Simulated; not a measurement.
# WS2: a line through a two-coordinate scan


Method: DFT LDA+D3(BJ), scalar-relativistic, plane waves, PAW.

2 further runs of the same task are left out: 2 set aside as unsound or not needed.

## 1. The structure to begin with

The structure is hexagonal, space group P6_3/mmc (No. 194). The conventional cell has a = 3.091 Å, b = 3.091 Å, c = 11.544 Å, α = 90.00°, β = 90.00°, γ = 120.00°. W (site symmetry -6m2) has 6 S at 2.37 Å as nearest neighbours. S (site symmetry 3m) has 3 W at 2.37 Å as nearest neighbours.

As a file:

```cif
data_structure
_symmetry_space_group_name_H-M 'P 1'
_symmetry_Int_Tables_number 1
_cell_length_a 3.0915
_cell_length_b 3.0915
_cell_length_c 11.5444
_cell_angle_alpha 90.000
_cell_angle_beta 90.000
_cell_angle_gamma 120.000
_cell_volume 95.55
loop_
_atom_site_label
_atom_site_type_symbol
_atom_site_fract_x
_atom_site_fract_y
_atom_site_fract_z
_atom_site_occupancy
W1 W 0.33333 0.66667 0.75004 1
W2 W 0.66667 0.33333 0.24996 1
S1 S 0.33333 0.66667 0.11424 1
S2 S 0.66667 0.33333 0.61432 1
S3 S 0.33333 0.66667 0.38568 1
S4 S 0.66667 0.33333 0.88576 1
```

It goes back to an entry of the Materials Project, which need not be the stable form.

It is the result of an earlier relaxation at this level (volume 15.92 Å³/atom; gap on the mesh: 0.56 eV).

## 2. What is varied

The energy is mapped over two normal modes frozen in (zone-centre modes of the cell shown).

First coordinate, amplitude of mode 9 (308 cm⁻¹), largest displacement: 7 values from −0.100 Å. Second coordinate, amplitude of mode 11 (364 cm⁻¹), largest displacement: 7 values from −0.104 Å.

Nothing else is relaxed (the cell and all other modes fixed). Energies count from the relaxed high-symmetry cell. Points are written as (first, second).

The modes come from a phonon run on the reference cell, made beforehand.

The patterns, per unit of each coordinate (Å):

```csv
atom,x1,y1,z1,x2,y2,z2
W1,0.000,0.000,0.000,-0.008,0.000,0.000
W2,0.000,0.000,0.000,-0.345,0.000,0.000
S3,0.998,0.000,0.000,1.000,0.000,0.000
S4,1.000,0.000,0.000,0.014,0.000,0.000
S5,-1.000,0.000,0.000,0.997,0.000,0.000
S6,-0.998,0.000,0.000,0.014,0.000,0.000
```

## 3. The run at (−0.067 Å, −0.104 Å)

Input file input.yaml:

```yaml
crystal:
  lattice:
    - [3.0914600806, 0.0, 0.0]
    - [-1.5457300403, 2.6772829646, 0.0]
    - [0.0, 0.0, 11.5444296982]
  atoms:
    - { symbol: W, position: [0.3336235756, 0.6666666667, 0.7500394997] }
    - { symbol: W, position: [0.6782514374, 0.3333333333, 0.2499605003] }
    - { symbol: S, position: [0.2781696424, 0.6666666667, 0.1142434386] }
    - { symbol: S, position: [0.6446295598, 0.3333333333, 0.6143215319] }
    - { symbol: S, position: [0.3213727185, 0.6666666667, 0.3856784681] }
    - { symbol: S, position: [0.6877338066, 0.3333333333, 0.8857565614] }
basis:
  ecutwfc: 420
kpoints:
  mp_grid: { grid: [12, 12, 4] }
hamiltonian:
  xc: lda
  dispersion: d3bj
scf:
  occupations: { method: gaussian, width: 0.05 }
output:
  forces: true
  stress: true
  eigenvalues: true
```

On the command line:

```sh
$ dft run input.yaml --threads 2 --pin off --max-ram 4096MiB --backend cpu --events-out ev --progress --plain --runs-dir out
```

Standard output, cut to the lines that bear on the results:

```text
Warning: the engine holds no damping parameters fitted to this dispersion correction and functional, so the run takes those fitted to pbe (hamiltonian.dispersion, under Limitations)
Warning: RAYON_NUM_THREADS=2 ignored (pool sized by the plan → 2); use --threads N
[...]
Pseudopotentials: kind: paw
Pseudopotential: W, paw, valence charge 14, recommended cutoff 420 eV (normal), W.paw
Pseudopotential: S, paw, valence charge 6, recommended cutoff 420 eV (normal), S.paw
Functional definition: SPW92
[...]
Crystal: 6 atoms, lattice volume = 95.550 Å³
Basis set: ecut = 420 eV, 1863 PW (Γ)
Bands: 32, of which v1, the nominal top of the filled ones, is band 26 counted from 1 (25 counted from 0)
Symmetry: 1 space group operations
Space group: P1 (ITA 1), of the structure as read, at distance tolerance 4.6e-5 Å
k-points: 292 of 576 (time reversal used)
[...]
SCF iter   1: F=—  HF=-23745.848116 eV  |F-HF|=—  |Δ(HF+E_count)|=         —  Δρ=9.12e-3  dr2=8.51e-2  ethr=1.77e-3  ⟨swp⟩=6.3  Hψ=43986  notcnv=0
[...]
SCF iter   6: F=-23745.833307 eV  HF=-23745.833307 eV  |F-HF|=3.89e-8  |Δ(HF+E_count)|=   3.40e-8  Δρ=6.48e-6  dr2=8.29e-8  ethr=1.92e-10  ⟨swp⟩=6.7  Hψ=44786  notcnv=0
[...]
SCF converged after 6 iterations
Free energy (F): -23745.833307 eV
[...]
E sigma→0 (E₀):  -23745.833307 eV
Fermi energy:    13.833887 eV
[...]
--- Forces (eV/Å), atoms counted from 1 ---
  atom   1  W     -0.08256979     0.07520151     0.01223461
  atom   2  W     -3.15155408    -0.20067692     0.49894645
  atom   3  S      2.33182604     0.27266245    -0.59191189
  atom   4  S      0.76870559    -0.04114641    -0.07127965
  atom   5  S      0.85411809    -0.06529652     0.09487132
  atom   6  S     -0.72052461    -0.04074397     0.05714265
[...]
--- Stress (GPa, compression-positive) ---
        0.612067       1.971115      -7.011114
        1.971114       0.738128      -0.798460
       -7.011113      -0.798460       2.073427
  P = ⅓ Tr σ = 1.1412 GPa (11.412 kbar)
--- Band table (eV; the first three rows and the last of 292) ---
[...]
```

It took 66 s on 2 threads of Arm Neoverse N1, shared host; peak memory 0.82 GiB.

On the map this point reads 323 meV.

## 4. Grid point (−0.067 Å, −0.069 Å)

Input file input.yaml:

```yaml
crystal:
  lattice:
    - [3.0914600806, 0.0, 0.0]
    - [-1.5457300403, 2.6772829646, 0.0]
    - [0.0, 0.0, 11.5444296982]
  atoms:
    - { symbol: W, position: [0.3335300096, 0.6666666667, 0.7500394997] }
    - { symbol: W, position: [0.6743828596, 0.3333333333, 0.2499605003] }
    - { symbol: S, position: [0.2893941121, 0.6666666667, 0.1142434386] }
    - { symbol: S, position: [0.6447835548, 0.3333333333, 0.6143215319] }
    - { symbol: S, position: [0.3325621941, 0.6666666667, 0.3856784681] }
    - { symbol: S, position: [0.6878857823, 0.3333333333, 0.8857565614] }
basis:
  ecutwfc: 420
kpoints:
  mp_grid: { grid: [12, 12, 4] }
hamiltonian:
  xc: lda
  dispersion: d3bj
scf:
  occupations: { method: gaussian, width: 0.05 }
output:
  forces: true
  stress: true
  eigenvalues: true
```

On the command line:

```sh
$ dft run input.yaml --threads 2 --pin off --max-ram 4096MiB --backend cpu --events-out ev --progress --plain --runs-dir out
```

Standard output, cut to the lines that bear on the results:

```text
[...]
SCF converged after 6 iterations
Free energy (F): -23745.957336 eV
[...]
E sigma→0 (E₀):  -23745.957336 eV
Fermi energy:    13.846486 eV
[...]
--- Forces (eV/Å), atoms counted from 1 ---
  atom   1  W     -0.05595165     0.07630299     0.00802557
  atom   2  W     -2.11831001    -0.13167500     0.33219227
  atom   3  S      1.81317787     0.18221848    -0.35217326
  atom   4  S      0.76119660    -0.04176288    -0.06781528
  atom   5  S      0.32793924    -0.04367067     0.02191071
  atom   6  S     -0.72805073    -0.04141281     0.05786356
[...]
--- Stress (GPa, compression-positive) ---
        0.375480       1.299136      -7.034019
        1.299136       0.431630      -0.533333
       -7.034019      -0.533333       1.292378
  P = ⅓ Tr σ = 0.6998 GPa (6.998 kbar)
--- Band table (eV; the first three rows and the last of 292) ---
[...]
```

It took 66 s on 2 threads of Arm Neoverse N1, shared host; peak memory 0.83 GiB.

That is 199 meV from the zero.

## 5. Changed: mp_grid.grid [6, 6, 2]

input.yaml, as its differences from that of step 4:

```diff
@@ -15,3 +15,3 @@
 kpoints:
-  mp_grid: { grid: [12, 12, 4] }
+  mp_grid: { grid: [6, 6, 2] }
 hamiltonian:
@@ -23,3 +23,3 @@
   forces: true
+  eigenvalues: true
   stress: true
-  eigenvalues: true
```

On the command line:

```sh
$ dft run input.yaml --threads 2 --pin off --max-ram 4096MiB --backend cpu --events-out ev --progress --plain --runs-dir out
```

Standard output, cut to the lines that bear on the results:

```text
Warning: the engine holds no damping parameters fitted to this dispersion correction and functional, so the run takes those fitted to pbe (hamiltonian.dispersion, under Limitations)
Warning: RAYON_NUM_THREADS=2 ignored (pool sized by the plan → 2); use --threads N
[...]
[... 4 set-up lines as earlier in the session ...]
[...]
Crystal: 6 atoms, lattice volume = 95.550 Å³
Basis set: ecut = 420 eV, 1863 PW (Γ)
Bands: 32, of which v1, the nominal top of the filled ones, is band 26 counted from 1 (25 counted from 0)
[... 2 set-up lines as earlier in the session ...]
k-points: 40 of 72 (time reversal used)
[...]
SCF iter   1: F=—  HF=-23745.969569 eV  |F-HF|=—  |Δ(HF+E_count)|=         —  Δρ=9.18e-3  dr2=8.58e-2  ethr=1.77e-3  ⟨swp⟩=6.1  Hψ=5960  notcnv=0
[...]
SCF iter   6: F=-23745.954477 eV  HF=-23745.954477 eV  |F-HF|=2.52e-8  |Δ(HF+E_count)|=   8.20e-8  Δρ=6.30e-6  dr2=7.10e-8  ethr=1.92e-10  ⟨swp⟩=6.9  Hψ=6173  notcnv=0
[...]
SCF converged after 6 iterations
Free energy (F): -23745.954477 eV
[...]
E sigma→0 (E₀):  -23745.954477 eV
Fermi energy:    13.846768 eV
[...]
--- Forces (eV/Å), atoms counted from 1 ---
  atom   1  W     -0.05477413     0.07637825     0.00755104
  atom   2  W     -2.11981334    -0.13082136     0.33246990
  atom   3  S      1.81331783     0.18201568    -0.35236318
  atom   4  S      0.76023021    -0.04173215    -0.06819996
  atom   5  S      0.32876488    -0.04437991     0.02226931
  atom   6  S     -0.72772344    -0.04146046     0.05827638
[...]
--- Stress (GPa, compression-positive) ---
        0.365850       1.290892      -7.033839
        1.290892       0.419189      -0.533852
       -7.033839      -0.533852       1.303296
  P = ⅓ Tr σ = 0.6961 GPa (6.961 kbar)
--- Band table (eV; the first three rows and the last of 40) ---
[...]
```

It took 9.1 s on 2 threads of Arm Neoverse N1, shared host; peak memory 0.35 GiB.

```csv
run,ending,energy change,pressure (GPa),gap (eV),force (eV/Å),cycles,time
step 4,converged,0,0.7,0.47,2.15,6,66 s
variant,converged,+0.5 meV/atom,0.7,0.48,2.15,6,9.1 s
```

Changing the k-point mesh hardly moves the energy: +0.5 meV/atom. Cost: 9.1 s against 66 s.

## 6. Point (−0.067 Å, −0.035 Å)

Input file input.yaml:

```yaml
crystal:
  lattice:
    - [3.0914600806, 0.0, 0.0]
    - [-1.5457300403, 2.6772829646, 0.0]
    - [0.0, 0.0, 11.5444296982]
  atoms:
    - { symbol: W, position: [0.3334367134, 0.6666666667, 0.7500394997] }
    - { symbol: W, position: [0.6705254304, 0.3333333333, 0.2499605003] }
    - { symbol: S, position: [0.3005862346, 0.6666666667, 0.1142434386] }
    - { symbol: S, position: [0.644937106, 0.3333333333, 0.6143215319] }
    - { symbol: S, position: [0.3437194234, 0.6666666667, 0.3856784681] }
    - { symbol: S, position: [0.68803732, 0.3333333333, 0.8857565614] }
basis:
  ecutwfc: 420
kpoints:
  mp_grid: { grid: [12, 12, 4] }
hamiltonian:
  xc: lda
  dispersion: d3bj
scf:
  occupations: { method: gaussian, width: 0.05 }
output:
  forces: true
  stress: true
  eigenvalues: true
  write_density: true
  write_potential: true
  elf: true
  volumetric_format: npy
```

On the command line:

```sh
$ dft run input.yaml --threads 2 --pin off --max-ram 4096MiB --backend cpu --events-out ev --progress --plain --runs-dir out
```

Standard output, cut to the lines that bear on the results:

```text
[...]
SCF converged after 6 iterations
Free energy (F): -23746.032069 eV
[...]
E sigma→0 (E₀):  -23746.032069 eV
Fermi energy:    13.857877 eV
[...]
--- Forces (eV/Å), atoms counted from 1 ---
  atom   1  W     -0.02936188     0.07695615     0.00381946
  atom   2  W     -1.06501639    -0.09080948     0.16634746
  atom   3  S      1.28262463     0.10547753    -0.17528798
  atom   4  S      0.75356427    -0.04211864    -0.06494169
  atom   5  S     -0.20617087    -0.00769177     0.01101456
  atom   6  S     -0.73563904    -0.04181382     0.05905116
[...]
--- Stress (GPa, compression-positive) ---
        0.233960       0.644883      -7.045401
        0.644883       0.246726      -0.266755
       -7.045400      -0.266755       0.823565
  P = ⅓ Tr σ = 0.4348 GPa (4.348 kbar)
--- Band table (eV; the first three rows and the last of 292) ---
[...]
```

Run time: 90 s. Hardware: 2 threads of Arm Neoverse N1, shared host; peak memory 0.82 GiB.

Density in a lattice plane of the grid's cell (edges 3.09 and 11.54 Å, at 0.333 of the third edge), which holds W and S.

Ten even steps from '0' (0.07 e/Å³) to '9' (4.46 e/Å³):
```
000121
100202
100212
000111
121000
000110
001212
001202
000121
000000
000000
010000
010000
000484
101999
000484
110000
010000
000000
000000
```
Columns run along the first of these edges and rows up along the second, over one cell in 6 and 20 even steps from the bottom left corner. Atoms in the plane (fractional): W at (0.67, 0.25), S at (0.64, 0.61), S at (0.69, 0.89).

ELF in the same plane.

Ten even steps from '0' (0.03) to '9' (0.93):
```
504999
816816
716837
212566
242111
212665
617738
617618
305999
000252
475000
787312
676322
242575
232707
242575
776223
786213
574000
000252
```
Columns run along the first of these edges and rows up along the second, over one cell in 6 and 20 even steps from the bottom left corner. Atoms in the plane (fractional): W at (0.67, 0.25), S at (0.64, 0.61), S at (0.69, 0.89).

Both are smooth fields of the valence electrons: close to the nuclei they are not physical.

Outside the cores ELF peaks at 0.94 beside S, off the lines to its neighbours, 0.9 Å from S; 0.94 in the shell around S, 0.9 Å from S; 0.87 on the S–W line, 0.8 Å from S.

On the map this point reads 124 meV.

(Part 1 of 2 ends here.)
